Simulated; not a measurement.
# SO₂ with TeH₂: structure and interaction energy, part 3 of 4

Gaussian basis. Earlier steps stand in the parts before.

**12. revPBE-D4/def2-TZVPPD**

The inputs:

ab/in.yaml

```yaml
crystal:
  periodic: [false, false, false]
  atoms:
    - {symbol: O, position_ang: [-0.832843, 0.186846, -2.133037]}
    - {symbol: S, position_ang: [0.012695, 1.039514, -1.346506]}
    - {symbol: O, position_ang: [1.408287, 0.713264, -1.266792]}
    - {symbol: Te, position_ang: [-0.873663, -0.282956, 1.697592]}
    - {symbol: H, position_ang: [-0.394391, -1.608635, 0.829849]}
    - {symbol: H, position_ang: [0.680016, -0.048130, 2.218996]}
basis:
  gaussian: {orbitals: "def2-TZVPPD.json"}
hamiltonian: {xc: {name: revPBE}, dispersion: d4}
```

a/in.yaml

```yaml
crystal:
  periodic: [false, false, false]
  atoms:
    - {symbol: O, position_ang: [-0.832843, 0.186846, -2.133037]}
    - {symbol: S, position_ang: [0.012695, 1.039514, -1.346506]}
    - {symbol: O, position_ang: [1.408287, 0.713264, -1.266792]}
basis:
  gaussian:
    orbitals: "def2-TZVPPD.json"
    ghost_atoms:
      - {symbol: Te, position_ang: [-0.873663, -0.282956, 1.697592]}
      - {symbol: H, position_ang: [-0.394391, -1.608635, 0.829849]}
      - {symbol: H, position_ang: [0.680016, -0.048130, 2.218996]}
hamiltonian: {xc: {name: revPBE}, dispersion: d4}
```

b/in.yaml

```yaml
crystal:
  periodic: [false, false, false]
  atoms:
    - {symbol: Te, position_ang: [-0.873663, -0.282956, 1.697592]}
    - {symbol: H, position_ang: [-0.394391, -1.608635, 0.829849]}
    - {symbol: H, position_ang: [0.680016, -0.048130, 2.218996]}
basis:
  gaussian:
    orbitals: "def2-TZVPPD.json"
    ghost_atoms:
      - {symbol: O, position_ang: [-0.832843, 0.186846, -2.133037]}
      - {symbol: S, position_ang: [0.012695, 1.039514, -1.346506]}
      - {symbol: O, position_ang: [1.408287, 0.713264, -1.266792]}
hamiltonian: {xc: {name: revPBE}, dispersion: d4}
```

Each run has its own folder and the same command.

On the command line:

```bash
> dft run in.yaml --threads 4 --pin off --events-out ev --progress --plain --max-ram 9574MiB
```

Log of ab (excerpt; [...] marks lines left out):

```text
Functional definition: revPBE
  name "revPBE"
  cite "Zhang & Yang, Phys. Rev. Lett. 80, 890 (1998) doi:10.1103/PhysRevLett.80.890"
  cite "Perdew, Burke & Ernzerhof, Phys. Rev. Lett. 77, 3865 (1996) doi:10.1103/PhysRevLett.77.3865"
[...]
1253 factors; their error is unknown
[...]
mean field -22255.24269050 eV, -817.8650837304 hartree, gradient 3.8e-5 eV, S^2 0.000000; 0 other end points of the search recorded, 0 dependent functions left out
reference -22255.24276405 eV, -817.8650864334 hartree; 29, 29 occupied and 195, 195 virtual orbitals, 1253 factors
Total energy: -22255.62228919 eV, -817.8790337252 hartree
```

a printed (excerpt; [...] marks lines left out):

```text
[... 4 set-up lines as earlier in the session ...]
[...]
1120 factors; their error is unknown
[...]
mean field -14928.29342233 eV, -548.6046645098 hartree, gradient 7.6e-5 eV, S^2 0.000000; 0 other end points of the search recorded, 0 dependent functions left out
reference -14928.29348142 eV, -548.6046666815 hartree; 16, 16 occupied and 208, 208 virtual orbitals, 1120 factors
Total energy: -14928.44682311 eV, -548.6103018846 hartree
```

Output in b (excerpt; [...] marks lines left out):

```text
[... 4 set-up lines as earlier in the session ...]
[...]
1246 factors; their error is unknown
[...]
mean field -7326.89725588 eV, -269.2585078041 hartree, gradient 4.9e-5 eV, S^2 0.000000; 0 other end points of the search recorded, 0 dependent functions left out
reference -7326.89732388 eV, -269.2585103033 hartree; 13, 13 occupied and 211, 211 virtual orbitals, 1246 factors
Total energy: -7326.97683164 eV, -269.2614321595 hartree
```

Wall times: 1.4 s (ab), 1.1 s (a), 1 s (b) on 4 threads of Intel Xeon Platinum 8488C, shared host.

E(ab) − E(a) − E(b) = -4.58 kcal/mol.

**13. B97M-V/def2-TZVPPD**

Each input of step 12 (ab, a, b) changes in the same lines:

```diff
-hamiltonian: {xc: {name: revPBE}, dispersion: d4}
+hamiltonian: {xc: {name: B97M-V}}
```

Each run has its own folder and the same command.

On the command line:

```bash
> dft run in.yaml --threads 4 --pin off --events-out ev --progress --plain --max-ram 9574MiB
```

ab printed (excerpt; [...] marks lines left out):

```text
Functional definition: B97M-V
  name "B97M-V"
  cite "Mardirossian & Head-Gordon, J. Chem. Phys. 142, 074111 (2015) doi:10.1063/1.4907719"
[... 2 set-up lines as earlier in the session ...]
  # Of w^i u^j: cxij and so on, Table III.
[...]
  gx(w, u) = cx00 + cx01*u + cx02*u^2 + (cx10 + cx11*u)*w
[...]
  gos(w, u) = cos00 + cos01*u + cos03*u^3 + cos10*w + cos32*w^3*u^2
[...]
      + integral(e_c_pw_mod_opposite_spin*gos(b97_w_opposite, b97_u_opposite)) + vv10(b, c)
1253 factors; their error is unknown
[...]
mean field -22252.63218892 eV, -817.7691495671 hartree, gradient 6.4e-5 eV, S^2 0.000000; 0 other end points of the search recorded, 0 dependent functions left out
reference -22252.63227170 eV, -817.7691526092 hartree; 29, 29 occupied and 195, 195 virtual orbitals, 1253 factors
Total energy: -22252.63227170 eV, -817.7691526092 hartree
```

Log of a (excerpt; [...] marks lines left out):

```text
[... 5 set-up lines as earlier in the session ...]
  # Of w^i u^j: cxij and so on, Table III.
[...]
  gx(w, u) = cx00 + cx01*u + cx02*u^2 + (cx10 + cx11*u)*w
[...]
  gos(w, u) = cos00 + cos01*u + cos03*u^3 + cos10*w + cos32*w^3*u^2
[...]
      + integral(e_c_pw_mod_opposite_spin*gos(b97_w_opposite, b97_u_opposite)) + vv10(b, c)
1120 factors; their error is unknown
[...]
mean field -14927.12572878 eV, -548.5617525636 hartree, gradient 1.8e-5 eV, S^2 0.000000; 0 other end points of the search recorded, 0 dependent functions left out
reference -14927.12579647 eV, -548.5617550510 hartree; 16, 16 occupied and 208, 208 virtual orbitals, 1120 factors
Total energy: -14927.12579647 eV, -548.5617550510 hartree
```

Output in b (excerpt; [...] marks lines left out):

```text
[... 5 set-up lines as earlier in the session ...]
  # Of w^i u^j: cxij and so on, Table III.
[...]
  gx(w, u) = cx00 + cx01*u + cx02*u^2 + (cx10 + cx11*u)*w
[...]
  gos(w, u) = cos00 + cos01*u + cos03*u^3 + cos10*w + cos32*w^3*u^2
[...]
      + integral(e_c_pw_mod_opposite_spin*gos(b97_w_opposite, b97_u_opposite)) + vv10(b, c)
1246 factors; their error is unknown
[...]
mean field -7325.36403777 eV, -269.2021630778 hartree, gradient 3.3e-5 eV, S^2 0.000000; 0 other end points of the search recorded, 0 dependent functions left out
reference -7325.36411196 eV, -269.2021658043 hartree; 13, 13 occupied and 211, 211 virtual orbitals, 1246 factors
Total energy: -7325.36411196 eV, -269.2021658043 hartree
```

Times: 3.9 s (ab), 2.9 s (a), 2.5 s (b) on 4 threads of Intel Xeon Platinum 8488C, shared host.

Interaction energy, ab − a − b: -3.28 kcal/mol.

**14. HSE06-D4/def2-TZVPPD**

Each input of step 13 (ab, a, b) changes in the same lines:

```diff
-hamiltonian: {xc: {name: B97M-V}}
+hamiltonian: {xc: hse06, dispersion: d4}
```

Each run has its own folder and the same command.

On the command line:

```bash
> dft run in.yaml --threads 4 --pin off --events-out ev --progress --plain --max-ram 9574MiB
```

Log of ab (excerpt; [...] marks lines left out):

```text
Functional definition: HSE06
  name "HSE06"
  cite "Heyd, Scuseria & Ernzerhof, J. Chem. Phys. 118, 8207 (2003) doi:10.1063/1.1564060"
  cite "Krukau, Vydrov, Izmaylov & Scuseria, J. Chem. Phys. 125, 224106 (2006) doi:10.1063/1.2404663"
  cite "Heyd & Scuseria, J. Chem. Phys. 120, 7274 (2004) doi:10.1063/1.1668634"
  cite "Ernzerhof & Perdew, J. Chem. Phys. 109, 3313 (1998) doi:10.1063/1.476928"
[...]
1319 factors; their error is unknown
94 factors; integrals over basis functions are off by at most 2.8e-5 eV
[...]
mean field -22248.64648038 eV, -817.6226774799 hartree, gradient 2.6e-5 eV, S^2 0.000000; 0 other end points of the search recorded, 0 dependent functions left out
reference -22248.64653733 eV, -817.6226795727 hartree; 29, 29 occupied and 195, 195 virtual orbitals, 1319 factors
Total energy: -22248.76402862 eV, -817.6269972978 hartree
```

Output in a (excerpt; [...] marks lines left out):

```text
[... 6 set-up lines as earlier in the session ...]
[...]
1158 factors; their error is unknown
93 factors; integrals over basis functions are off by at most 8.3e-6 eV
[...]
mean field -14922.75575950 eV, -548.4011591545 hartree, gradient 2.9e-5 eV, S^2 0.000000; 0 other end points of the search recorded, 0 dependent functions left out
reference -14922.75580632 eV, -548.4011608749 hartree; 16, 16 occupied and 208, 208 virtual orbitals, 1158 factors
Total energy: -14922.78882303 eV, -548.4023742169 hartree
```

Output in b (excerpt; [...] marks lines left out):

```text
[... 6 set-up lines as earlier in the session ...]
[...]
1274 factors; their error is unknown
94 factors; integrals over basis functions are off by at most 2.0e-5 eV
[...]
mean field -7325.77349526 eV, -269.2172103631 hartree, gradient 3.9e-5 eV, S^2 0.000000; 0 other end points of the search recorded, 0 dependent functions left out
reference -7325.77354286 eV, -269.2172121125 hartree; 13, 13 occupied and 211, 211 virtual orbitals, 1274 factors
Total energy: -7325.79173251 eV, -269.2178805697 hartree
```

They took 2 s (ab), 1.4 s (a), 1.4 s (b) on 4 threads of Intel Xeon Platinum 8488C, shared host.

Interaction energy, ab − a − b: -4.23 kcal/mol.

**15. CCSD(T)/def2-TZVPPD**

Each input of step 14 (ab, a, b) changes in the same lines:

```diff
-hamiltonian: {xc: hse06, dispersion: d4}
+correlation: {method: ccsd_t}
```

The same command starts each run, in its folder.

On the command line:

```bash
> dft run in.yaml --threads 4 --pin off --events-out ev --progress --plain --max-ram 9574MiB
```

Log of ab (excerpt; [...] marks lines left out):

```text
Functional definition: HF
  name "HF"
  cite "Fock, Z. Phys. 61, 126 (1930) doi:10.1007/BF01340294"
[... 1 set-up line as earlier in the session ...]
[...]
1509 factors; integrals over basis functions are off by at most 7.6e-4 eV
[...]
mean field -22189.69595518 eV, -815.4562856369 hartree, gradient 2.1e-6 eV, S^2 0.000000; 0 other end points of the search recorded, 0 dependent functions left out
11 core orbitals not correlated: weight in the atoms' cores, before any rotation towards them, 1.000 or more for the frozen orbitals, at most 0.000 for the correlated occupied ones
reference -22189.69595518 eV, -815.4562856369 hartree; 18, 18 occupied and 195, 195 virtual orbitals, 1509 factors
second order -31.16799498 eV of doubles, -0.00000000 eV of singles
cycle   1  -29.52267837 eV  change     1.6e0 eV  update   1.6e-1
[...]
cycle  12  -30.62905585 eV  change   -3.5e-5 eV  update   1.4e-5
perturbative correction -1.23199369 eV, -0.0452749331 hartree
Total energy: -22221.55700472 eV, -816.6271576112 hartree
```

Output in a (excerpt; [...] marks lines left out):

```text
[... 4 set-up lines as earlier in the session ...]
[...]
1339 factors; integrals over basis functions are off by at most 7.6e-4 eV
[...]
mean field -14892.92317564 eV, -547.3048319189 hartree, gradient 3.8e-6 eV, S^2 0.000000; 0 other end points of the search recorded, 0 dependent functions left out
7 core orbitals not correlated: weight in the atoms' cores, before any rotation towards them, 1.000 or more for the frozen orbitals, at most 0.000 for the correlated occupied ones
reference -14892.92317564 eV, -547.3048319189 hartree; 9, 9 occupied and 208, 208 virtual orbitals, 1339 factors
second order -17.95941287 eV of doubles, -0.00000000 eV of singles
cycle   1  -16.99225823 eV  change    9.7e-1 eV  update   1.4e-1
[...]
cycle  10  -17.76691939 eV  change    1.6e-5 eV  update   1.2e-5
perturbative correction -0.93447059 eV, -0.0343411608 hartree
Total energy: -14911.62456562 eV, -547.9920953244 hartree
```

Output in b (excerpt; [...] marks lines left out):

```text
[... 4 set-up lines as earlier in the session ...]
[...]
1520 factors; integrals over basis functions are off by at most 7.6e-4 eV
[...]
mean field -7296.83694156 eV, -268.1538116286 hartree, gradient 8.6e-6 eV, S^2 0.000000; 0 other end points of the search recorded, 0 dependent functions left out
4 core orbitals not correlated: weight in the atoms' cores, before any rotation towards them, 1.000 or more for the frozen orbitals, at most 0.000 for the correlated occupied ones
reference -7296.83694156 eV, -268.1538116286 hartree; 9, 9 occupied and 211, 211 virtual orbitals, 1520 factors
second order -13.07868297 eV of doubles, -0.00000000 eV of singles
cycle   1  -12.44216193 eV  change    6.4e-1 eV  update   7.2e-2
[...]
cycle  10  -12.77880613 eV  change    3.4e-6 eV  update   2.4e-6
perturbative correction -0.28019673 eV, -0.0102970397 hartree
Total energy: -7309.89594441 eV, -268.6337211317 hartree
```

They took 75 s (ab), 21 s (a), 22 s (b) on 4 threads of Intel Xeon Platinum 8488C, shared host; peak memory 4.1 GiB.

E(ab) − E(a) − E(b) = -0.84 kcal/mol.

**16. MP2/def2-QZVPPD**

Changes to ab/in.yaml since step 15:

```diff
@@ -10,3 +10,3 @@
 basis:
-  gaussian: {orbitals: "def2-TZVPPD.json"}
-correlation: {method: ccsd_t}
+  gaussian: {orbitals: "def2-QZVPPD.json"}
+correlation: {method: mp2}
```

Changes to a/in.yaml since step 15:

```diff
@@ -8,3 +8,3 @@
   gaussian:
-    orbitals: "def2-TZVPPD.json"
+    orbitals: "def2-QZVPPD.json"
     ghost_atoms:
@@ -13,2 +13,2 @@
       - {symbol: H, position_ang: [0.680016, -0.048130, 2.218996]}
-correlation: {method: ccsd_t}
+correlation: {method: mp2}
```

Changes to b/in.yaml since step 15:

```diff
@@ -8,3 +8,3 @@
   gaussian:
-    orbitals: "def2-TZVPPD.json"
+    orbitals: "def2-QZVPPD.json"
     ghost_atoms:
@@ -13,2 +13,2 @@
       - {symbol: O, position_ang: [1.408287, 0.713264, -1.266792]}
-correlation: {method: ccsd_t}
+correlation: {method: mp2}
```

Each run has its own folder and the same command.

On the command line:

```bash
> dft run in.yaml --threads 4 --pin off --events-out ev --progress --plain --max-ram 9574MiB
```

Log of ab (excerpt; [...] marks lines left out):

```text
[... 4 set-up lines as earlier in the session ...]
[...]
2210 factors; integrals over basis functions are off by at most 9.2e-4 eV
[...]
mean field -22190.26280848 eV, -815.4771171112 hartree, gradient 1.7e-6 eV, S^2 0.000000; 0 other end points of the search recorded, 0 dependent functions left out
11 core orbitals not correlated: weight in the atoms' cores, before any rotation towards them, 1.000 or more for the frozen orbitals, at most 0.000 for the correlated occupied ones
reference -22190.26280848 eV, -815.4771171112 hartree; 18, 18 occupied and 339, 339 virtual orbitals, 2210 factors
second order -36.86314042 eV of doubles, -0.00000000 eV of singles
Total energy: -22227.12594890 eV, -816.8318125350 hartree
```

Output in a (excerpt; [...] marks lines left out):

```text
[... 4 set-up lines as earlier in the session ...]
[...]
2188 factors; integrals over basis functions are off by at most 9.2e-4 eV
[...]
mean field -14893.43946875 eV, -547.3238053409 hartree, gradient 3.4e-6 eV, S^2 0.000000; 0 other end points of the search recorded, 0 dependent functions left out
7 core orbitals not correlated: weight in the atoms' cores, before any rotation towards them, 1.000 or more for the frozen orbitals, at most 0.000 for the correlated occupied ones
reference -14893.43946875 eV, -547.3238053409 hartree; 9, 9 occupied and 352, 352 virtual orbitals, 2188 factors
second order -19.32684959 eV of doubles, -0.00000000 eV of singles
Total energy: -14912.76631835 eV, -548.0340539631 hartree
```

Output in b (excerpt; [...] marks lines left out):

```text
[... 4 set-up lines as earlier in the session ...]
[...]
2209 factors; integrals over basis functions are off by at most 9.0e-4 eV
[...]
mean field -7296.88686549 eV, -268.1556462993 hartree, gradient 1.7e-6 eV, S^2 0.000000; 0 other end points of the search recorded, 0 dependent functions left out
4 core orbitals not correlated: weight in the atoms' cores, before any rotation towards them, 1.000 or more for the frozen orbitals, at most 0.000 for the correlated occupied ones
reference -7296.88686549 eV, -268.1556462993 hartree; 9, 9 occupied and 355, 355 virtual orbitals, 2209 factors
second order -17.38172307 eV of doubles, -0.00000000 eV of singles
Total energy: -7314.26858856 eV, -268.7944128402 hartree
```

Wall times: 9.5 s (ab), 7.5 s (a), 6.5 s (b) on 4 threads of Intel Xeon Platinum 8488C, shared host; peak memory 1.6 GiB.

Interaction energy, ab − a − b: -2.10 kcal/mol.

**17. SPW92/def2-SVP**

Changes to ab/in.yaml since step 16:

```diff
@@ -10,3 +10,3 @@
 basis:
-  gaussian: {orbitals: "def2-QZVPPD.json"}
-correlation: {method: mp2}
+  gaussian: {orbitals: def2-SVP}
+hamiltonian: {xc: lda}
```

Changes to a/in.yaml since step 16:

```diff
@@ -8,3 +8,3 @@
   gaussian:
-    orbitals: "def2-QZVPPD.json"
+    orbitals: def2-SVP
     ghost_atoms:
@@ -13,2 +13,2 @@
       - {symbol: H, position_ang: [0.680016, -0.048130, 2.218996]}
-correlation: {method: mp2}
+hamiltonian: {xc: lda}
```

Changes to b/in.yaml since step 16:

```diff
@@ -8,3 +8,3 @@
   gaussian:
-    orbitals: "def2-QZVPPD.json"
+    orbitals: def2-SVP
     ghost_atoms:
@@ -13,2 +13,2 @@
       - {symbol: O, position_ang: [1.408287, 0.713264, -1.266792]}
-correlation: {method: mp2}
+hamiltonian: {xc: lda}
```

The same command starts each run, in its folder.

On the command line:

```bash
> dft run in.yaml --threads 4 --pin off --events-out ev --progress --plain --max-ram 9574MiB
```

Output in ab (excerpt; [...] marks lines left out):

```text
Functional definition: SPW92
  name "SPW92"
  cite "Dirac, Proc. Camb. Phil. Soc. 26, 376 (1930) doi:10.1017/S0305004100016108"
  cite "Slater, Phys. Rev. 81, 385 (1951) doi:10.1103/PhysRev.81.385"
  cite "Perdew & Wang, Phys. Rev. B 45, 13244 (1992) doi:10.1103/PhysRevB.45.13244"
[...]
927 factors; their error is unknown
[...]
mean field -22169.64025485 eV, -814.7192522438 hartree, gradient 3.5e-5 eV, S^2 0.000000; 0 other end points of the search recorded, 0 dependent functions left out
reference -22169.64027837 eV, -814.7192531083 hartree; 29, 29 occupied and 53, 53 virtual orbitals, 927 factors
Total energy: -22169.64027837 eV, -814.7192531083 hartree
```

Log of a (excerpt; [...] marks lines left out):

```text
[... 5 set-up lines as earlier in the session ...]
[...]
760 factors; their error is unknown
[...]
mean field -14855.51300690 eV, -545.9300335753 hartree, gradient 8.4e-5 eV, S^2 0.000000; 0 other end points of the search recorded, 0 dependent functions left out
reference -14855.51303303 eV, -545.9300345356 hartree; 16, 16 occupied and 66, 66 virtual orbitals, 760 factors
Total energy: -14855.51303303 eV, -545.9300345356 hartree
```

Output in b (excerpt; [...] marks lines left out):

```text
[... 5 set-up lines as earlier in the session ...]
[...]
782 factors; their error is unknown
[...]
mean field -7313.88576143 eV, -268.7803442027 hartree, gradient 7.9e-5 eV, S^2 0.000000; 0 other end points of the search recorded, 0 dependent functions left out
reference -7313.88578629 eV, -268.7803451162 hartree; 13, 13 occupied and 69, 69 virtual orbitals, 782 factors
Total energy: -7313.88578629 eV, -268.7803451162 hartree
```

Times: 0.25 s (ab), 0.2 s (a), 0.2 s (b) on 4 threads of Intel Xeon Platinum 8488C, shared host.

Interaction energy, ab − a − b: -5.57 kcal/mol.

**18. PBE-D4/def2-SVP**

The same edit goes into each in.yaml of step 17 (ab, a, b):

```diff
-hamiltonian: {xc: lda}
+hamiltonian: {xc: pbe, dispersion: d4}
```

One command serves all of them, each in its own folder.

On the command line:

```bash
> dft run in.yaml --threads 4 --pin off --events-out ev --progress --plain --max-ram 9574MiB
```

Log of ab (excerpt; [...] marks lines left out):

```text
[... 4 set-up lines as earlier in the session ...]
[...]
927 factors; their error is unknown
[...]
mean field -22237.87126233 eV, -817.2266955202 hartree, gradient 6.1e-5 eV, S^2 0.000000; 0 other end points of the search recorded, 0 dependent functions left out
reference -22237.87128731 eV, -817.2266964381 hartree; 29, 29 occupied and 53, 53 virtual orbitals, 927 factors
Total energy: -22238.01467215 eV, -817.2319657339 hartree
```

Output in a (excerpt; [...] marks lines left out):

```text
[... 4 set-up lines as earlier in the session ...]
[...]
760 factors; their error is unknown
[...]
mean field -14912.88607475 eV, -548.0384549296 hartree, gradient 1.4e-5 eV, S^2 0.000000; 0 other end points of the search recorded, 0 dependent functions left out
reference -14912.88610248 eV, -548.0384559491 hartree; 16, 16 occupied and 66, 66 virtual orbitals, 760 factors
Total energy: -14912.92984756 eV, -548.0400635510 hartree
```

Log of b (excerpt; [...] marks lines left out):

```text
[... 4 set-up lines as earlier in the session ...]
[...]
782 factors; their error is unknown
[...]
mean field -7324.88780366 eV, -269.1846617974 hartree, gradient 6.0e-6 eV, S^2 0.000000; 0 other end points of the search recorded, 0 dependent functions left out
reference -7324.88782993 eV, -269.1846627626 hartree; 13, 13 occupied and 69, 69 virtual orbitals, 782 factors
Total energy: -7324.91176892 eV, -269.1855425043 hartree
```

Times: 0.45 s (ab), 0.4 s (a), 0.3 s (b) on 4 threads of Intel Xeon Platinum 8488C, shared host.

E(ab) − E(a) − E(b) = -3.99 kcal/mol.

**19. PBE0-D4/def2-SVP**

The same edit goes into each in.yaml of step 18 (ab, a, b):

```diff
-hamiltonian: {xc: pbe, dispersion: d4}
+hamiltonian: {xc: pbe0, dispersion: d4}
```

One command serves all of them, each in its own folder.

On the command line:

```bash
> dft run in.yaml --threads 4 --pin off --events-out ev --progress --plain --max-ram 9574MiB
```

ab printed (excerpt; [...] marks lines left out):

```text
[... 5 set-up lines as earlier in the session ...]
[...]
849 factors; integrals over basis functions are off by at most 1.2e-3 eV
[...]
mean field -22238.69190782 eV, -817.2568536858 hartree, gradient 1.5e-5 eV, S^2 0.000000; 0 other end points of the search recorded, 0 dependent functions left out
reference -22238.69192651 eV, -817.2568543726 hartree; 29, 29 occupied and 53, 53 virtual orbitals, 849 factors
Total energy: -22238.81615263 eV, -817.2614195982 hartree
```

Log of a (excerpt; [...] marks lines left out):

```text
[... 5 set-up lines as earlier in the session ...]
[...]
763 factors; their error is unknown
[...]
mean field -14913.13732880 eV, -548.0476883458 hartree, gradient 3.5e-5 eV, S^2 0.000000; 0 other end points of the search recorded, 0 dependent functions left out
reference -14913.13734960 eV, -548.0476891101 hartree; 16, 16 occupied and 66, 66 virtual orbitals, 763 factors
Total energy: -14913.17314639 eV, -548.0490046178 hartree
```

Output in b (excerpt; [...] marks lines left out):

```text
[... 5 set-up lines as earlier in the session ...]
[...]
819 factors; their error is unknown
[...]
mean field -7325.46755200 eV, -269.2059671557 hartree, gradient 2.4e-5 eV, S^2 0.000000; 0 other end points of the search recorded, 0 dependent functions left out
reference -7325.46757160 eV, -269.2059678762 hartree; 13, 13 occupied and 69, 69 virtual orbitals, 819 factors
Total energy: -7325.48718486 eV, -269.2066886502 hartree
```

They took 0.65 s (ab), 0.35 s (a), 0.35 s (b) on 4 threads of Intel Xeon Platinum 8488C, shared host.

Interaction energy, ab − a − b: -3.59 kcal/mol.

(Continued in part 4 of 4.)
